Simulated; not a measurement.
# CO2 on W (100), part 2 of 4

Aim: for W, adsorb CO2 from several starts and take the binding apart.

DFT PBE, scalar-relativistic, plane waves, PAW.

## 3. CO2, flat, over a hollow over W site

The COD cell was measured well above room temperature, so it is larger than a cold one.

The input, input.yaml:

```yaml
crystal:
  lattice:
    - [6.3671172895, 0.0, 0.0]
    - [0.0, 6.3671172895, 0.0]
    - [0.0, 0.0, 24.3671172895]
  atoms:
    - { symbol: W, position: [0.25, 0.75, 0.3283113019] }
    - { symbol: W, position: [0.25, 0.25, 0.3283113019] }
    - { symbol: W, position: [0.75, 0.75, 0.3283113019] }
    - { symbol: W, position: [0.75, 0.25, 0.3283113019] }
    - { symbol: W, position: [0.5, 0.5, 0.3936361946] }
    - { symbol: W, position: [0.5, 0.0, 0.3936361946] }
    - { symbol: W, position: [0.0, 0.5, 0.3936361946] }
    - { symbol: W, position: [0.0, 0.0, 0.3936361946] }
    - { symbol: W, position: [0.75, 0.25, 0.4571614997] }
    - { symbol: W, position: [0.75, 0.75, 0.4571614997] }
    - { symbol: W, position: [0.25, 0.25, 0.4571614997] }
    - { symbol: W, position: [0.25, 0.75, 0.4571614997] }
    - { symbol: W, position: [0.0, 0.0, 0.5253212692] }
    - { symbol: W, position: [0.0, 0.5, 0.5253212692] }
    - { symbol: W, position: [0.5, 0.0, 0.5253212692] }
    - { symbol: W, position: [0.5, 0.5, 0.5253212692] }
    - { symbol: W, position: [0.25, 0.75, 0.5821428351] }
    - { symbol: W, position: [0.25, 0.25, 0.5821428351] }
    - { symbol: W, position: [0.75, 0.75, 0.5821428351] }
    - { symbol: W, position: [0.75, 0.25, 0.5821428351] }
    - { symbol: O, position: [0.0, 0.0, 0.6863816735] }
    - { symbol: C, position: [0.1903394836, -0.039318472, 0.6863816735] }
    - { symbol: O, position: [0.3806789671, -0.0786369441, 0.6863816735] }
basis:
  ecutwfc: 420
kpoints:
  mp_grid: { grid: [3, 3, 1] }
hamiltonian:
  xc: pbe
scf:
  occupations: { method: gaussian, width: 0.1 }
output:
  forces: true
  eigenvalues: true
relax:
  adjacent_minimum: "off"
  f_tol: 0.04
  max_steps: 100
  constraints: [{ sites: [0, 1, 2, 3, 4, 5, 6, 7] }]
efield:
  axis: 3
  dipole_correction: true
  ramp_width: 0.04
```

Started as:

```bash
$ dft run input.yaml --threads 4 --pin off --max-ram 10240MiB --backend cpu --events-out ev --progress --plain --runs-dir out
```

The log of the run:

```text
Warning: RAYON_NUM_THREADS=4 ignored (pool sized by the plan → 4); use --threads N
Engine: dft, x86_64-unknown-linux-gnu
Pseudopotentials: kind: paw
Pseudopotential: W, paw, valence charge 14, recommended cutoff 420 eV (normal), W.paw
Pseudopotential: O, paw, valence charge 6, recommended cutoff 420 eV (normal), O.paw
Pseudopotential: C, paw, valence charge 4, recommended cutoff 420 eV (normal), C.paw
Functional definition: PBE
  parameter kappa = 0.804
  parameter beta = 0.06672455060314922
  exchange = pbe_x(kappa = kappa, mu = beta*pi^2/3)
  correlation = pbe_c(beta = beta)
Crystal: 23 atoms, lattice volume = 987.847 Å³
Basis set: ecut = 420 eV, 19261 PW (Γ), exchange–correlation on 90×90×360 points (8 copies of the dense FFT grid, shifted against one another)
Bands: 178, of which v1, the nominal top of the filled ones, is band 148 counted from 1 (147 counted from 0)
Symmetry: 1 space group operations
Space group: P1 (ITA 1), of the structure as read, at distance tolerance 1.0e-4 Å
k-points: 5 of 9 (time reversal used)
Non-local potential: W, projectors of the file, l = 0: 3, l = 1: 2, l = 2: 2, l = 3: 1
Non-local potential: O, projectors of the file, l = 0: 2, l = 1: 2, l = 2: 1
Non-local potential: C, projectors of the file, l = 0: 2, l = 1: 2, l = 2: 1
PAW form: soft (Blöchl's): semilocal exchange-correlation on the pseudo side does not see the compensation charge
PAW one-centre angular grid: W, 590 points (default); XC on 64 Gauss nodes
PAW one-centre angular grid: O, 110 points (default); XC on 64 Gauss nodes
PAW one-centre angular grid: C, 110 points (default); XC on 64 Gauss nodes
Initial density: superposition of atomic densities (neutral atoms: chi_scale 0, normalization atom), corrected by the library's trained network
Initial wavefunctions: pseudopotential atomic-orbital guess
Functional: x = pbe(κ = 0.804, μ = 0.2195149727645171), c = pbe(β = 0.06672455060314922)
SCF iter   1: F=—  HF=-209059.582771 eV  |F-HF|=—  |Δ(HF+E_count)|=         —  Δρ=8.57e-3  dr2=9.02e0  ethr=1.77e-3  p=0.064 e·Å  D=1.17e-2 V/Å  ΔV_dip=-0.29 eV  dr2_dipole=2.65e0  V_vac-E_F(+/−)=4.17/4.46 eV  ⟨swp⟩=10.4  Hψ=4406  notcnv=0
efield: sawtooth ramp at fractional position 0.9873 (placed from the atoms, in the widest stretch of the axis that holds none; the zero of the levels goes with the place), width 0.0400; the density the first Hamiltonian is built on has a dipole p = 0.064 e·Å; the dipole correction subtracts the counter field D = 1.17e-2 V/Å, which shifts the + side's vacuum level by -0.29 eV against the − side's; the planar-averaged density in the ramp window peaks in size at 3.8e-5 e/Å³
preconditioner: auto → LDOS  [metal: Δε(μ)=0.025 eV  Ē_g=4.708 eV  σ=0.100 eV  W_gap=0.14  n_scr=188 (ndim 8)  ℏωp=13.6 eV  f_vac=0.558  D(μ)=30.36/eV (n_scr^D=246)  β→1.0]
SCF iter   2: F=—  HF=-209059.341650 eV  |F-HF|=—  |Δ(HF+E_count)|=   2.41e-1  Δρ=4.42e-3  dr2=4.57e-1  ethr=1.77e-3  p=0.049 e·Å  D=8.90e-3 V/Å  ΔV_dip=-0.22 eV  dr2_dipole=8.53e-3  V_vac-E_F(+/−)=4.01/4.22 eV  ⟨swp⟩=2.2  Hψ=1082  notcnv=0  defer=97
SCF iter   3: F=—  HF=-209059.314316 eV  |F-HF|=—  |Δ(HF+E_count)|=   2.73e-2  Δρ=1.90e-3  dr2=1.40e-1  ethr=1.54e-4  p=0.075 e·Å  D=1.38e-2 V/Å  ΔV_dip=-0.34 eV  dr2_dipole=1.49e-2  V_vac-E_F(+/−)=3.94/4.27 eV  ⟨swp⟩=2.4  Hψ=1318  notcnv=0  defer=97
SCF iter   4: F=—  HF=-209059.307653 eV  |F-HF|=—  |Δ(HF+E_count)|=   6.66e-3  Δρ=7.14e-4  dr2=1.88e-2  ethr=4.73e-5  p=0.084 e·Å  D=1.55e-2 V/Å  ΔV_dip=-0.38 eV  dr2_dipole=3.66e-3  V_vac-E_F(+/−)=3.88/4.25 eV  ⟨swp⟩=2.0  Hψ=1119  notcnv=0  defer=97
SCF iter   5: F=—  HF=-209059.307543 eV  |F-HF|=—  |Δ(HF+E_count)|=   1.10e-4  Δρ=2.62e-4  dr2=1.72e-3  ethr=6.36e-6  p=0.084 e·Å  D=1.54e-2 V/Å  ΔV_dip=-0.37 eV  dr2_dipole=2.04e-6  V_vac-E_F(+/−)=3.87/4.24 eV  ⟨swp⟩=2.0  Hψ=1228  notcnv=0  defer=94
SCF iter   6: F=—  HF=-209059.307658 eV  |F-HF|=—  |Δ(HF+E_count)|=   1.15e-4  Δρ=9.70e-5  dr2=2.41e-4  ethr=5.82e-7  p=0.087 e·Å  D=1.59e-2 V/Å  ΔV_dip=-0.39 eV  dr2_dipole=3.24e-6  V_vac-E_F(+/−)=3.85/4.24 eV  ⟨swp⟩=2.6  Hψ=1157  notcnv=0  defer=94
SCF iter   7: F=—  HF=-209059.307689 eV  |F-HF|=—  |Δ(HF+E_count)|=   3.08e-5  Δρ=3.72e-5  dr2=5.05e-5  ethr=8.13e-8  p=0.087 e·Å  D=1.59e-2 V/Å  ΔV_dip=-0.39 eV  dr2_dipole=4.33e-6  V_vac-E_F(+/−)=3.85/4.24 eV  ⟨swp⟩=2.0  Hψ=1137  notcnv=0  defer=94
SCF iter   8: F=-209059.307687 eV  HF=-209059.307689 eV  |F-HF|=2.27e-6  |Δ(HF+E_count)|=   8.83e-7  Δρ=1.14e-5  dr2=5.38e-6  ethr=1.35e-8  p=0.087 e·Å  D=1.59e-2 V/Å  ΔV_dip=-0.39 eV  dr2_dipole=9.95e-8  V_vac-E_F(+/−)=3.85/4.24 eV  ⟨swp⟩=19.6  Hψ=4227  notcnv=0
SCF 1 converged in 8 iterations: F = -209059.307687 eV  dr2 = 5.38e-6
relax step   1: F+E_penalty+E_count = -209059.30768712 eV  Δ(F+E_penalty+E_count) = +0.000e0 eV  max|allowed force component| = 4.270e0 eV/Å  Δτ_max = 0.0000 Å  (8 SCF iters, dr2 threshold 4.00e-5 eV, accepted)
[... from here on, the SCF cycles and remarks between the steps are left out ...]
relax step   2: F+E_penalty+E_count = -209059.71981969 eV  Δ(F+E_penalty+E_count) = -4.121e-1 eV  max|allowed force component| = 2.049e0 eV/Å  Δτ_max = 0.1948 Å  (6 SCF iters, dr2 threshold 1.00e-4 eV, accepted)
relax step   3: F+E_penalty+E_count = -209059.89443650 eV  Δ(F+E_penalty+E_count) = -1.746e-1 eV  max|allowed force component| = 6.096e-1 eV/Å  Δτ_max = 0.1944 Å  (6 SCF iters, dr2 threshold 1.00e-4 eV, accepted)
relax step   4: F+E_penalty+E_count = -209059.98783170 eV  Δ(F+E_penalty+E_count) = -9.340e-2 eV  max|allowed force component| = 2.875e-1 eV/Å  Δτ_max = 0.1998 Å  (6 SCF iters, dr2 threshold 3.29e-5 eV, accepted)
relax step   5: F+E_penalty+E_count = -209060.06504049 eV  Δ(F+E_penalty+E_count) = -7.721e-2 eV  max|allowed force component| = 3.663e-1 eV/Å  Δτ_max = 0.2000 Å  (8 SCF iters, dr2 threshold 7.32e-6 eV, accepted)
relax step   6: F+E_penalty+E_count = -209060.18728588 eV  Δ(F+E_penalty+E_count) = -1.222e-1 eV  max|allowed force component| = 7.726e-1 eV/Å  Δτ_max = 0.1952 Å  (7 SCF iters, dr2 threshold 2.98e-5 eV, accepted)
relax step   7: F+E_penalty+E_count = -209060.27775087 eV  Δ(F+E_penalty+E_count) = -9.046e-2 eV  max|allowed force component| = 1.359e0 eV/Å  Δτ_max = 0.1952 Å  (7 SCF iters, dr2 threshold 1.00e-4 eV, accepted)
relax step   8: F+E_penalty+E_count = -209060.37197638 eV  Δ(F+E_penalty+E_count) = -9.423e-2 eV  max|allowed force component| = 1.071e0 eV/Å  Δτ_max = 0.1184 Å  (7 SCF iters, dr2 threshold 1.00e-4 eV, accepted)
relax step   9: F+E_penalty+E_count = -209060.42129580 eV  Δ(F+E_penalty+E_count) = -4.932e-2 eV  max|allowed force component| = 5.073e-1 eV/Å  Δτ_max = 0.1611 Å  (7 SCF iters, dr2 threshold 1.00e-4 eV, accepted)
relax step  10: F+E_penalty+E_count = -209060.45291095 eV  Δ(F+E_penalty+E_count) = -3.162e-2 eV  max|allowed force component| = 3.135e-1 eV/Å  Δτ_max = 0.1137 Å  (6 SCF iters, dr2 threshold 5.78e-5 eV, accepted)
relax step  11: F+E_penalty+E_count = -209060.49861508 eV  Δ(F+E_penalty+E_count) = -4.570e-2 eV  max|allowed force component| = 1.647e-1 eV/Å  Δτ_max = 0.2000 Å  (7 SCF iters, dr2 threshold 2.20e-5 eV, accepted)
relax step  12: F+E_penalty+E_count = -209060.51083538 eV  Δ(F+E_penalty+E_count) = -1.222e-2 eV  max|allowed force component| = 3.993e-1 eV/Å  Δτ_max = 0.1911 Å  (7 SCF iters, dr2 threshold 7.49e-6 eV, accepted)
relax step  13: F+E_penalty+E_count = -209060.52382965 eV  Δ(F+E_penalty+E_count) = -1.299e-2 eV  max|allowed force component| = 1.848e-1 eV/Å  Δτ_max = 0.1067 Å  (5 SCF iters, dr2 threshold 4.40e-5 eV, accepted)
relax step  14: F+E_penalty+E_count = -209060.52591317 eV  Δ(F+E_penalty+E_count) = -2.084e-3 eV  max|allowed force component| = 1.189e-1 eV/Å  Δτ_max = 0.0331 Å  (6 SCF iters, dr2 threshold 7.31e-6 eV, accepted)
relax step  15: F+E_penalty+E_count = -209060.52542393 eV  Δ(F+E_penalty+E_count) = +4.892e-4 eV  max|allowed force component| = 5.528e-2 eV/Å  Δτ_max = 0.0262 Å  (6 SCF iters, dr2 threshold 3.03e-6 eV, rejected (line search))
relax step  16: F+E_penalty+E_count = -209060.52648566 eV  Δ(F+E_penalty+E_count) = -5.725e-4 eV  max|allowed force component| = 5.486e-2 eV/Å  Δτ_max = 0.0128 Å  (7 SCF iters, accepted)
relax step  17: F+E_penalty+E_count = -209060.52671740 eV  Δ(F+E_penalty+E_count) = -2.317e-4 eV  max|allowed force component| = 3.732e-2 eV/Å  Δτ_max = 0.0286 Å  (8 SCF iters, accepted)
SCF converged after 8 iterations
Free energy (F): -209060.526717 eV
Harris-Foulkes:  -209060.526717 eV  (|F-HF|=1.70e-8)
Internal energy: -209060.411970 eV  (E = F + TS)
E sigma→0 (E₀):  -209060.469344 eV
Entropy (-TS):   -0.114747 eV (-4.989 meV/atom)
Fermi energy:    4.979243 eV
Dipole field:    D = 0.019105 V/Å  (p = 0.104296 e·Å, saw-weighted, corrected)
Work function:   Φ+ = 3.6906 eV   Φ− = 4.1562 eV
Levels:          The Fermi level and band energies are counted from a zero that moves with the ramp; work functions are not
--- Per-component energies (eV) ---
  E_band       = -6620.022957
  E_kinetic    = 9380.973053
  E_local      = -337052.209458  (includes V_loc(G=0)·N_el)
  E_nonlocal   = 154.234894
  E_hartree    = 164222.584379
  E_xc         = -5497.760344
  E_vxc        = -4974.868255  (∫ρ·V_xc dr)
  E_paw        = -171666.335866  (= ΣΔE_a)
  E_vpaw       = -2578.201566  (= ΣTr[D̂ρ^β])
  E_aug_tail   = 0.003653  (compensation charges beyond the density's cutoff)
  E_efield     = 0.000996  (sawtooth field / dipole correction)
  E_vefield    = 4.881551  (∫n·V_field dr)
  E_ewald      = 131398.096723
  E_smearing   = -0.114747  (= −TS)
  E_closure    = -0.000000  (closes the sum)
  Σ components = -209060.526717   (vs F -209060.526717, Δ=0.00e0)
--- Forces (eV/Å), atoms counted from 1 ---
  atom   1  W     -0.02831978     0.02605457     1.53453839
  atom   2  W     -0.00908993     0.00438120     1.52151183
  atom   3  W      0.00022517     0.00498319     1.51754753
  atom   4  W      0.00205690     0.00186996     1.49792222
  atom   5  W      0.01046528    -0.01320066    -1.49772179
  atom   6  W     -0.01722914    -0.02956918    -1.50967973
  atom   7  W      0.02481832     0.01556934    -1.52034780
  atom   8  W      0.01213947    -0.01081272    -1.55065385
  atom   9  W      0.00062809     0.00320203    -0.00104240
  atom  10  W     -0.00283760    -0.00183053    -0.00064325
  atom  11  W     -0.00136361     0.00296046    -0.00015844
  atom  12  W      0.00177130    -0.00160144    -0.00743941
  atom  13  W     -0.00855985     0.00216512     0.00402011
  atom  14  W     -0.00361052    -0.00436108    -0.00143441
  atom  15  W      0.00753875    -0.00008157     0.00168066
  atom  16  W      0.00486258     0.00354525     0.00157800
  atom  17  W      0.00678301    -0.00272159     0.00018315
  atom  18  W     -0.00135451    -0.00061882    -0.00279720
  atom  19  W      0.00333782     0.00330558     0.00868094
  atom  20  W      0.00303641    -0.00344983     0.00200689
  atom  21  O     -0.01773232    -0.00046810    -0.00623912
  atom  22  C      0.03731902    -0.00068761     0.02102385
  atom  23  O     -0.02488912     0.00136858    -0.01238741
  max |Σ_I F_I| component: 1.49e-4 eV/Å
--- Band table (eV; the first three rows and the last of 5) ---
  k-point 0: bands = ["-69.1032", "-69.0646", "-69.0560", "-69.0510", "-69.0388", "-69.0151", "-68.9946", "-68.9891", "-68.9837", "-68.9553", "-68.9183", "-68.8963", "-68.8842", "-68.8839", "-68.8757", "-68.8580", "-68.8538", "-68.8450", "-68.8416", "-68.8068", "-33.9535", "-33.9478", "-33.9425", "-33.8655", "-33.8155", "-33.8127", "-33.6959", "-33.6804", "-33.6743", "-33.6088", "-33.6044", "-33.5605", "-33.5137", "-33.5097", "-33.4990", "-33.4714", "-33.4238", "-33.3961", "-33.3869", "-33.3420", "-33.3417", "-33.3085", "-33.3024", "-33.2867", "-33.2600", "-33.2539", "-33.2525", "-33.2061", "-33.2047", "-33.1935", "-33.1704", "-33.1123", "-33.0984", "-33.0827", "-33.0637", "-33.0632", "-33.0578", "-33.0575", "-33.0358", "-33.0343", "-33.0060", "-32.9799", "-32.9653", "-32.9331", "-32.8983", "-32.8967", "-32.8784", "-32.8315", "-32.8206", "-32.8135", "-32.8016", "-32.7940", "-32.7734", "-32.7686", "-32.7556", "-32.6818", "-32.6671", "-32.6383", "-32.6369", "-32.6135", "-20.8812", "-19.9114", "-6.1091", "-4.7001", "-4.4344", "-4.4087", "-3.7921", "-1.9422", "-1.0965", "-0.9428", "-0.8331", "-0.8271", "-0.7332", "-0.7266", "-0.5154", "-0.3429", "-0.3256", "-0.2151", "-0.1483", "-0.1467", "0.2405", "0.7272", "0.7702", "0.7781", "0.7850", "0.8187", "0.8959", "1.0594", "1.5796", "1.5814", "1.6138", "1.9102", "1.9188", "1.9745", "1.9765", "2.0644", "2.0783", "2.3644", "2.3683", "2.4573", "2.6195", "2.6689", "2.6754", "2.6924", "2.7048", "3.2041", "3.2245", "3.4852", "3.5198", "3.6165", "3.6485", "3.8305", "3.8660", "3.8829", "3.8879", "3.9029", "3.9133", "4.1793", "4.2132", "4.2256", "4.6005", "4.7022", "4.7204", "4.7530", "4.7822", "4.7869", "4.8301", "4.9472", "5.0103", "5.0762", "5.1283", "5.1296", "5.8449", "5.8528", "6.1334", "6.1396", "6.2295", "6.3272", "6.3518", "6.3947", "6.5122", "6.5288", "6.5472", "6.5666", "6.5796", "6.6263", "6.7416", "6.8273", "6.9356", "6.9590", "7.1222", "7.1356", "7.2827", "7.3839", "7.4687", "7.4821", "7.5468", "7.5666"]
[... 3 lines left out ...]
--- Relaxed structure (17 steps of the walk, 16 accepted, 0 SCFs on fresh bases) ---
  F+E_penalty+E_count = -209060.52671740 eV   max|allowed force component| = 3.732e-2 eV/Å
  atoms:
    - { symbol: W, position: [0.25, 0.75, 0.3283113019000001] }
    - { symbol: W, position: [0.25, 0.25, 0.3283113019000001] }
    - { symbol: W, position: [0.75, 0.75, 0.3283113019000001] }
    - { symbol: W, position: [0.75, 0.25, 0.3283113019000001] }
    - { symbol: W, position: [0.5, 0.5, 0.39363619460000004] }
    - { symbol: W, position: [0.5, 0.0, 0.39363619460000004] }
    - { symbol: W, position: [0.0, 0.5, 0.39363619460000004] }
    - { symbol: W, position: [0.0, 0.0, 0.39363619460000004] }
    - { symbol: W, position: [0.751370006324153, 0.24853424293031653, 0.45823503877981925] }
    - { symbol: W, position: [0.7481595142535817, 0.7518410283931802, 0.45835670238059145] }
    - { symbol: W, position: [0.24818409866276978, 0.25182725712101445, 0.4583858188683504] }
    - { symbol: W, position: [0.252273822202627, 0.7477192775170081, 0.45857416334596596] }
    - { symbol: W, position: [0.00437788051901893, -0.004422492932393561, 0.5242112912558767] }
    - { symbol: W, position: [-0.004120008520930819, 0.5048896376244457, 0.5245336532814883] }
    - { symbol: W, position: [0.4950404980078581, 0.004173464485121393, 0.5245554338062671] }
    - { symbol: W, position: [0.5037865129572822, 0.4961038542385233, 0.5245024007255534] }
    - { symbol: W, position: [0.27810396929494435, 0.7216156404364025, 0.5865602868216622] }
    - { symbol: W, position: [0.21901008708577505, 0.27793245251985904, 0.5850299073802254] }
    - { symbol: W, position: [0.7220114811452271, 0.7805423754121534, 0.5849162764832911] }
    - { symbol: W, position: [0.7804304554729069, 0.22020258910302876, 0.585168908347572] }
    - { symbol: O, position: [-0.017711495554448564, -0.09035362166475375, 0.7433316912134441] }
    - { symbol: C, position: [0.10899576954883204, -0.16249934941084732, 0.7145260979496132] }
    - { symbol: O, position: [0.24179467608178978, -0.23877872341713047, 0.6871887970774601] }
```

It took 4.5 min on 4 threads of Intel Xeon 6975P-C (Granite Rapids), shared host; peak memory 3.5 GiB.

Step by step:

```
step  energy from step 1 (eV/cell)  largest force component (eV/Å)
   1                        0.0000                          4.2703
   2                       -0.4121                          2.0488
   3                       -0.5868                          0.6096
   4                       -0.6801                          0.2875
   5                       -0.7574                          0.3663
   6                       -0.8796                          0.7726
   7                       -0.9701                          1.3594
   8                       -1.0643                          1.0711
   9                       -1.1136                          0.5073
  10                       -1.1452                          0.3135
  11                       -1.1909                          0.1647
  12                       -1.2031                          0.3993
  13                       -1.2161                          0.1848
  14                       -1.2182                          0.1189
  15                       -1.2177                          0.0553
  16                       -1.2188                          0.0549
  17                       -1.2190                          0.0373
```

Step 1 is the start. Step 15 was tried and not accepted.

This gives work function 3.69 eV (top face), 4.16 eV (bottom face); dipole along +c 0.104 e·Å per cell.

Plane-averaged electrostatic potential energy of an electron across the slab, counted from the Fermi level:

z (Å), V (eV) and a bar:
```
     2.17       4.16 ##############################
     2.71       4.16 ##############################
     2.98       4.16 ##############################
     3.52       4.15 ##############################
     4.06       4.15 ##############################
     4.33       4.14 ##############################
     4.87       4.11 ##############################
     5.41       4.01 ##############################
     5.69       3.89 ##############################
     6.23       3.29 #############################
     6.77       1.34 ##########################
     7.04      -0.99 ######################
     7.58     -10.54 #######
     7.85     -13.96 ##
     8.39     -12.08 #####
     8.93      -9.28 #########
     9.21     -12.31 ####
     9.75     -14.76 #
    10.29      -9.75 ########
    10.56     -10.31 #######
    11.10     -15.10 
    11.64     -11.54 ######
    11.91      -9.11 #########
    12.45     -13.29 ###
    13.00     -14.51 #
    13.27     -12.06 #####
    13.81     -12.26 ####
    14.35     -14.41 #
    14.62     -11.53 ######
    15.16      -1.80 #####################
    15.70       2.29 ###########################
    15.97       2.89 ############################
    16.52       1.82 ##########################
    17.06       0.70 #########################
    17.33       0.62 ########################
    17.87       0.90 #########################
    18.41       2.09 ###########################
    18.68       3.00 ############################
    19.22       3.62 #############################
    19.49       3.67 #############################
    20.04       3.69 #############################
    20.58       3.69 #############################
    20.85       3.69 #############################
    21.39       3.69 #############################
    21.93       3.69 #############################
    22.20       3.69 #############################
    22.74       3.69 #############################
    23.28       3.69 #############################
    23.55       3.69 #############################
    24.10       3.71 #############################
```

(Part 2 of 4 ends here.)
